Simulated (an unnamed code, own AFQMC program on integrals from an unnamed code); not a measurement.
# GaLi (singlet): AFQMC on the coupled-cluster ladder, aug-cc-pVDZ, part 2 of 3

unnamed code, Gaussian basis, and an in-house AFQMC program on its integrals; all values are calculated; aug-cc-pVDZ, frozen cores. The steps go on from the part before.

## Step 12: Phaseless AFQMC, CISD trial on RHF

It reads the integrals that the CCSD(T) run on this determinant wrote.

Launch:

```
$ afqmc ham --method phaseless --trial cisd --walkers 60 --populations 1 --least-time 40 --time-step 0.005 --steps-per-block 50 --equilibration-blocks 28 --max-blocks 300 --target-error 0.00024 --factor-cut 1e-05 --seed 2725 --release-times 0.24,0.51,0.99,1.62,2.4 --release-step 0.03 --release-every 4 --taylor-order 6
```

Standard output:

```text
orbitals 44  electrons 2 2  factors 327 of 609
reference energy -1930.62674877 Eh
CCSD correlation -0.07379950 Eh in 13 cycles, weight of the determinant in the CISD state 0.8667
energy of the start -1930.700548 Eh
 block  time / (1/Eh)  mean weight  energy / Eh
     1     0.250  1.0002  -1930.700251
     2     0.500  1.0005  -1930.700195
     3     0.750  0.9993  -1930.700256
     4     1.000  0.9999  -1930.700599
     5     1.250  1.0000  -1930.701052
     6     1.500  1.0007  -1930.701472
     7     1.750  1.0000  -1930.701401
     8     2.000  1.0002  -1930.701653
     9     2.250  1.0005  -1930.701482
    10     2.500  1.0001  -1930.701428
    13     3.250  1.0002  -1930.701073
    17     4.250  1.0002  -1930.701855
    21     5.250  0.9991  -1930.701626
    25     6.250  1.0006  -1930.702039
    29     7.250  0.9999  -1930.702087
    33     8.250  0.9997  -1930.701334
    37     9.250  0.9992  -1930.700963
    41    10.250  0.9995  -1930.701178
    45    11.250  0.9983  -1930.703109
    49    12.250  0.9999  -1930.702951
    53    13.250  1.0003  -1930.701445
    57    14.250  1.0003  -1930.702087
    61    15.250  1.0007  -1930.702882
    65    16.250  1.0003  -1930.702020
    69    17.250  1.0005  -1930.705194
    73    18.250  0.9987  -1930.704636
    77    19.250  1.0001  -1930.704082
    81    20.250  1.0004  -1930.700803
    85    21.250  1.0000  -1930.703825
    89    22.250  0.9990  -1930.702741
    93    23.250  1.0008  -1930.702753
    97    24.250  0.9995  -1930.702297
   101    25.250  1.0005  -1930.703529
   105    26.250  0.9991  -1930.703191
   109    27.250  0.9997  -1930.701323
   113    28.250  0.9995  -1930.702026
   117    29.250  1.0001  -1930.703341
   121    30.250  1.0011  -1930.703924
   125    31.250  1.0000  -1930.704998
   129    32.250  0.9992  -1930.702181
   133    33.250  0.9995  -1930.701856
   137    34.250  1.0007  -1930.703021
   141    35.250  1.0006  -1930.704476
   145    36.250  0.9994  -1930.703919
   149    37.250  1.0001  -1930.698461
   153    38.250  1.0001  -1930.706008
   157    39.250  1.0004  -1930.704660
   161    40.250  0.9999  -1930.705476
   165    41.250  1.0000  -1930.701988
   169    42.250  0.9991  -1930.702799
   173    43.250  1.0002  -1930.703158
   177    44.250  1.0004  -1930.703590
   181    45.250  0.9996  -1930.700797
   185    46.250  1.0002  -1930.702219
   189    47.250  0.9991  -1930.702677
   193    48.250  1.0004  -1930.702253
   197    49.250  0.9993  -1930.702536
blocks merged  error / Eh  count
     1  0.000125  170
     2  0.000158  85
     4  0.000201  42
     8  0.000233  21
    16  0.000299  10
released: time / (1/Eh)  energy / Eh  error  mean overlap
  0.24  -1930.702988  0.000243  0.9958
  0.51  -1930.703107  0.000233  0.9958
  0.99  -1930.703413  0.000287  1.0075
  1.62  -1930.703537  0.000319  0.9972
  2.40  -1930.703633  0.000277  0.9946
energy -1930.702956 +/- 0.000233 Eh
```

Hardware: 1 thread of Arm Neoverse V1, shared host.

Energy -52537.1039 ± 0.0063 eV. Caveats: constraint bias not in the error. The error still grows with block length (0.0055 to 0.0081 eV), so the bar may be too small.

## Step 13: Phaseless AFQMC, single-determinant trial on RHF

It reads the integrals that the CCSD(T) run on this determinant wrote.

Launch:

```
$ afqmc ham --method phaseless --trial hf --walkers 120 --populations 1 --least-time 40 --time-step 0.005 --steps-per-block 20 --equilibration-blocks 112 --max-blocks 600 --target-error 0.00072 --factor-cut 1e-05 --seed 6461 --taylor-order 6
```

Standard output:

```text
orbitals 44  electrons 2 2  factors 327 of 609
reference energy -1930.62674877 Eh
CCSD correlation -0.07379950 Eh in 13 cycles, weight of the determinant in the CISD state 0.8667
energy of the start -1930.626749 Eh
 block  time / (1/Eh)  mean weight  energy / Eh
     1     0.100  1.0009  -1930.632272
     2     0.200  1.0002  -1930.638242
     3     0.300  1.0001  -1930.641480
     4     0.400  1.0005  -1930.645741
     5     0.500  1.0006  -1930.649541
     6     0.600  1.0003  -1930.652506
     7     0.700  1.0003  -1930.656125
     8     0.800  1.0001  -1930.661841
     9     0.900  1.0000  -1930.663656
    10     1.000  0.9995  -1930.665251
    18     1.800  0.9999  -1930.681106
    35     3.500  1.0006  -1930.686646
    52     5.200  0.9994  -1930.710140
    69     6.900  1.0004  -1930.714140
    86     8.600  1.0011  -1930.738449
   103    10.300  0.9992  -1930.706170
   120    12.000  1.0005  -1930.713416
   137    13.700  1.0006  -1930.713549
   154    15.400  1.0001  -1930.719720
   171    17.100  0.9999  -1930.693024
   188    18.800  1.0002  -1930.695376
   205    20.500  1.0006  -1930.704584
   222    22.200  1.0004  -1930.695974
   239    23.900  0.9996  -1930.697478
   256    25.600  0.9996  -1930.707183
   273    27.300  1.0010  -1930.712671
   290    29.000  1.0001  -1930.725623
   307    30.700  0.9998  -1930.705167
   324    32.400  1.0004  -1930.697889
   341    34.100  0.9996  -1930.696506
   358    35.800  0.9996  -1930.687097
   375    37.500  1.0001  -1930.700274
   392    39.200  1.0002  -1930.698009
   409    40.900  1.0004  -1930.706802
   426    42.600  0.9996  -1930.697636
   443    44.300  1.0003  -1930.695343
   460    46.000  1.0004  -1930.702254
   477    47.700  1.0001  -1930.696020
   494    49.400  0.9992  -1930.695998
   511    51.100  0.9996  -1930.722965
   528    52.800  1.0006  -1930.701187
   545    54.500  1.0006  -1930.735234
   562    56.200  1.0000  -1930.698424
   579    57.900  0.9998  -1930.708472
   596    59.600  1.0004  -1930.706068
   613    61.300  0.9999  -1930.698066
   630    63.000  1.0006  -1930.700207
   647    64.700  1.0001  -1930.705030
   664    66.400  1.0005  -1930.706914
   681    68.100  1.0000  -1930.689288
   698    69.800  0.9997  -1930.694121
blocks merged  error / Eh  count
     1  0.000457  600
     2  0.000600  300
     4  0.000781  150
     8  0.000947  75
    16  0.001234  37
    32  0.001436  18
    64  0.001438  9
energy -1930.704638 +/- 0.001436 Eh
```

Hardware: 1 thread of Arm Neoverse V1, shared host.

Energy -52537.1496 ± 0.0391 eV. Caveats: constraint bias not in the error; error above the target.

## Step 14: Free-projection AFQMC, CISD trial on RHF

It reads the integrals that the CCSD(T) run on this determinant wrote.

Launch:

```
$ afqmc ham --method free --trial cisd --walkers 60 --time-step 0.03 --max-blocks 80 --target-error 0.00024 --factor-cut 1e-05 --seed 59 --times 0,0.3,0.6,1.2,1.8,2.4,3.6,4.8,6 --taylor-order 8
```

Standard output:

```text
orbitals 44  electrons 2 2  factors 327 of 609
reference energy -1930.62674877 Eh
CCSD correlation -0.07379950 Eh in 13 cycles, weight of the determinant in the CISD state 0.8667
repeat  energy at the last time / Eh  error
    10  -1930.703564  0.000597
    20  -1930.703097  0.000334
    30  -1930.703230  0.000261
    40  -1930.703229  0.000233
time / (1/Eh)  energy / Eh  error  mean overlap
  0.00  -1930.700566  0.000088  1.1558
  0.30  -1930.701301  0.000102  1.1614
  0.60  -1930.701846  0.000111  1.1641
  1.20  -1930.702642  0.000114  1.1501
  1.80  -1930.702992  0.000134  1.1445
  2.40  -1930.703148  0.000138  1.1430
  3.60  -1930.703145  0.000139  1.1403
  4.80  -1930.703442  0.000166  1.1219
  6.00  -1930.703236  0.000228  1.1254
energy -1930.703236 +/- 0.000228 Eh
```

Energy -52537.1115 ± 0.0062 eV. Caveats: remainder of the start not in the error.

## Step 15: Phaseless AFQMC, single-determinant trial on RHF (settings varied)

It reads the integrals that the CCSD(T) run on this determinant wrote.

Launch:

```
$ afqmc ham --method phaseless --trial hf --walkers 20 --populations 1 --least-time 40 --time-step 0.01 --steps-per-block 10 --equilibration-blocks 30 --max-blocks 400 --target-error 0.00048 --factor-cut 1e-06 --seed 7214 --taylor-order 8
```

Standard output:

```text
orbitals 44  electrons 2 2  factors 375 of 609
reference energy -1930.62674877 Eh
CCSD correlation -0.07379953 Eh in 13 cycles, weight of the determinant in the CISD state 0.8667
energy of the start -1930.626749 Eh
 block  time / (1/Eh)  mean weight  energy / Eh
     1     0.100  1.0004  -1930.632698
     2     0.200  1.0017  -1930.637026
     3     0.300  1.0013  -1930.643520
     4     0.400  0.9977  -1930.648255
     5     0.500  1.0017  -1930.652768
     6     0.600  1.0060  -1930.652785
     7     0.700  1.0044  -1930.656668
     8     0.800  0.9972  -1930.658748
     9     0.900  1.0006  -1930.656537
    10     1.000  0.9977  -1930.658898
    11     1.100  0.9994  -1930.663781
    21     2.100  0.9985  -1930.676357
    31     3.100  1.0006  -1930.673184
    41     4.100  0.9973  -1930.683180
    51     5.100  1.0019  -1930.697931
    61     6.100  1.0016  -1930.689114
    71     7.100  0.9983  -1930.688912
    81     8.100  1.0011  -1930.707062
    91     9.100  0.9986  -1930.683295
   101    10.100  0.9982  -1930.685911
   111    11.100  0.9982  -1930.692861
   121    12.100  1.0006  -1930.695637
   131    13.100  0.9990  -1930.683005
   141    14.100  0.9994  -1930.713767
   151    15.100  1.0043  -1930.728769
   161    16.100  1.0026  -1930.731842
   171    17.100  0.9969  -1930.710274
   181    18.100  1.0014  -1930.720360
   191    19.100  0.9908  -1930.711430
   201    20.100  1.0060  -1930.762403
   211    21.100  0.9992  -1930.728221
   221    22.100  0.9975  -1930.688305
   231    23.100  1.0088  -1930.873773
   241    24.100  0.9980  -1930.688353
   251    25.100  1.0001  -1930.732078
   261    26.100  1.0011  -1930.709226
   271    27.100  1.0016  -1930.736051
   281    28.100  0.9965  -1930.773194
   291    29.100  0.9958  -1930.692332
   301    30.100  0.9990  -1930.683592
   311    31.100  1.0006  -1930.739583
   321    32.100  1.0011  -1930.702241
   331    33.100  1.0015  -1930.705234
   341    34.100  1.0016  -1930.729323
   351    35.100  1.0018  -1930.702914
   361    36.100  1.0023  -1930.717401
   371    37.100  1.0005  -1930.693420
   381    38.100  1.0088  -1930.703422
   391    39.100  1.0052  -1930.701079
   401    40.100  1.0048  -1930.677172
   411    41.100  0.9977  -1930.706879
   421    42.100  0.9974  -1930.696345
blocks merged  error / Eh  count
     1  0.001322  400
     2  0.001716  200
     4  0.002180  100
     8  0.002676  50
    16  0.003182  25
    32  0.004140  12
energy -1930.707632 +/- 0.003182 Eh
```

Hardware: 1 thread of Arm Neoverse V1, shared host.

Energy -52537.2311 ± 0.0866 eV. The run doesn't count as converged. Caveats: constraint bias not in the error; error above the target. The error still grows with block length (0.0728 to 0.1127 eV), so the bar may be too small.

## Step 16: Free-projection AFQMC, CID trial on RHF (settings varied)

It reads the integrals that the CCSD(T) run on this determinant wrote.

Launch:

```
$ afqmc ham --method free --trial cid --walkers 50 --time-step 0.01 --max-blocks 60 --target-error 0.00048 --factor-cut 1e-06 --seed 5230 --times 0.0,0.4,0.8,1.6,2.4 --taylor-order 10
```

Standard output:

```text
orbitals 44  electrons 2 2  factors 375 of 609
reference energy -1930.62674877 Eh
CCSD correlation -0.07379953 Eh in 13 cycles, weight of the determinant in the CISD state 0.8667
repeat  energy at the last time / Eh  error
    10  -1930.702505  0.000228
    20  -1930.702574  0.000204
    30  -1930.702605  0.000145
time / (1/Eh)  energy / Eh  error  mean overlap
  0.00  -1930.700626  0.000101  1.1425
  0.40  -1930.701552  0.000151  1.1566
  0.80  -1930.701981  0.000148  1.1621
  1.60  -1930.702524  0.000116  1.1587
  2.40  -1930.702606  0.000140  1.1560
energy -1930.702606 +/- 0.000140 Eh
```

Hardware: 1 thread of Arm Neoverse V1, shared host.

Energy -52537.0943 ± 0.0038 eV. Caveats: remainder of the start not in the error.

## Step 17: UHF

The input, in.yaml:

```yaml
crystal:
  periodic: [false, false, false]
  atoms:
    - {symbol: Ga, position_ang: [0.000000, 0.000000, 0.000000]}
    - {symbol: Li, position_ang: [0.000000, 0.000000, 2.808800]}
basis:
  gaussian: {orbitals: aug-cc-pVDZ}
magnetization: {spin_polarized: true, initial_magnetization: 0}
hamiltonian: {xc: hf}
output: {orbitals: {seedname: orbitals}}
```

Launch:

```
$ dft run in.yaml --threads 1 --pin off --events-out ev --progress --plain --max-ram 1382MiB
```

Standard output (excerpt; [...] marks lines left out):

```text
Functional definition: HF
  name "HF"
  cite "Fock, Z. Phys. 61, 126 (1930) doi:10.1007/BF01340294"
  parent pbe
[...]
609 factors; integrals over basis functions are off by at most 4.9e-4 eV
[...]
mean field -52535.32653015 eV, -1930.6376402596 hartree, gradient 7.2e-6 eV, S^2 0.839228; 11 other end points of the search recorded, 0 dependent functions left out
reference -52535.32653015 eV, -1930.6376402596 hartree; 17, 17 occupied and 42, 42 virtual orbitals, 609 factors
Total energy: -52535.32653015 eV, -1930.6376402596 hartree
```

Run time: 4.4 s. Hardware: 1 thread of Arm Neoverse V1, shared host.

From the report: ⟨S²⟩ of the determinant 0.839 (pure singlet: 0.00). The determinant is far from a pure spin state, so its energy mixes those of several spin states (harmless only where they are near-degenerate, as at dissociation).

## Step 18: CCSD(T) on UHF

Edit in.yaml of step 17 so:

```diff
@@ -8,3 +8,2 @@
 magnetization: {spin_polarized: true, initial_magnetization: 0}
-hamiltonian: {xc: hf}
-output: {orbitals: {seedname: orbitals}}
+correlation: {method: ccsd_t, electrons: outside_noble_gas, hamiltonian_folder: ham}
```

The command is unchanged.

Standard output (excerpt; [...] marks lines left out):

```text
Functional definition: HF
  name "HF"
  cite "Fock, Z. Phys. 61, 126 (1930) doi:10.1007/BF01340294"
  parent pbe
[...]
609 factors; integrals over basis functions are off by at most 4.9e-4 eV
[...]
mean field -52535.32653015 eV, -1930.6376402596 hartree, gradient 3.6e-6 eV, S^2 0.839228; 31 other end points of the search recorded, 0 dependent functions left out
[...]
15 core orbitals not correlated: weight in the atoms' cores, before any rotation towards them, 1.000 or more for the frozen orbitals, at most 0.000 for the correlated occupied ones
reference -52535.17821377 eV, -1930.6321897333 hartree; 2, 2 occupied and 42, 42 virtual orbitals, 609 factors
second order -1.06299259 eV of doubles, -0.00000000 eV of singles
cycle   1  -1.83760708 eV  change    3.9e-7 eV  update   2.1e-6
perturbative correction -0.06742489 eV, -0.0024778191 hartree
Total energy: -52537.08324575 eV, -1930.7021983671 hartree
```

Wall time 25 s (1 thread of Arm Neoverse V1, shared host).

From the report: ⟨S²⟩ of the determinant 0.616 (pure singlet: 0.00); correlation -1.9050 eV; T1 0.172; largest double amplitude 0.09. The determinant is far from a pure spin state, so its energy mixes those of several spin states (harmless only where they are near-degenerate, as at dissociation).

This run also writes the integrals to the folder ham.

## Step 19: CCSDT(Q) on UHF

Edit in.yaml of step 18 so:

```diff
@@ -8,2 +8,2 @@
 magnetization: {spin_polarized: true, initial_magnetization: 0}
-correlation: {method: ccsd_t, electrons: outside_noble_gas, hamiltonian_folder: ham}
+correlation: {method: ccsdt_q, electrons: outside_noble_gas}
```

Launched as before.

Standard output (excerpt; [...] marks lines left out):

```text
Functional definition: HF
  name "HF"
  cite "Fock, Z. Phys. 61, 126 (1930) doi:10.1007/BF01340294"
  parent pbe
[...]
1009 factors; integrals over basis functions are off by at most 1.2e-7 eV
[...]
mean field -52535.32653458 eV, -1930.6376404225 hartree, gradient 4.2e-6 eV, S^2 0.839231; 33 other end points of the search recorded, 0 dependent functions left out
[...]
reference -52535.17821512 eV, -1930.6321897830 hartree; 2, 2 occupied and 42, 42 virtual orbitals, 1009 factors
second order -1.06299651 eV of doubles, -0.00000000 eV of singles
cycle   1  -1.37619829 eV  change   -3.1e-1 eV  update   8.8e-2
[...]
cycle  25  -1.92781140 eV  change    1.6e-7 eV  update   1.4e-7
perturbative correction -0.00645630 eV, -0.0002372646 hartree
Total energy: -52537.11248282 eV, -1930.7032728099 hartree
```

It took 48 s on 1 thread of Arm Neoverse V1, shared host.

From the report: ⟨S²⟩ of the determinant 0.616 (pure singlet: 0.00); correlation -1.9343 eV; T1 0.185; largest double amplitude 0.11. The determinant is far from a pure spin state, so its energy mixes those of several spin states (harmless only where they are near-degenerate, as at dissociation).

(Part 2 of 3 ends here.)
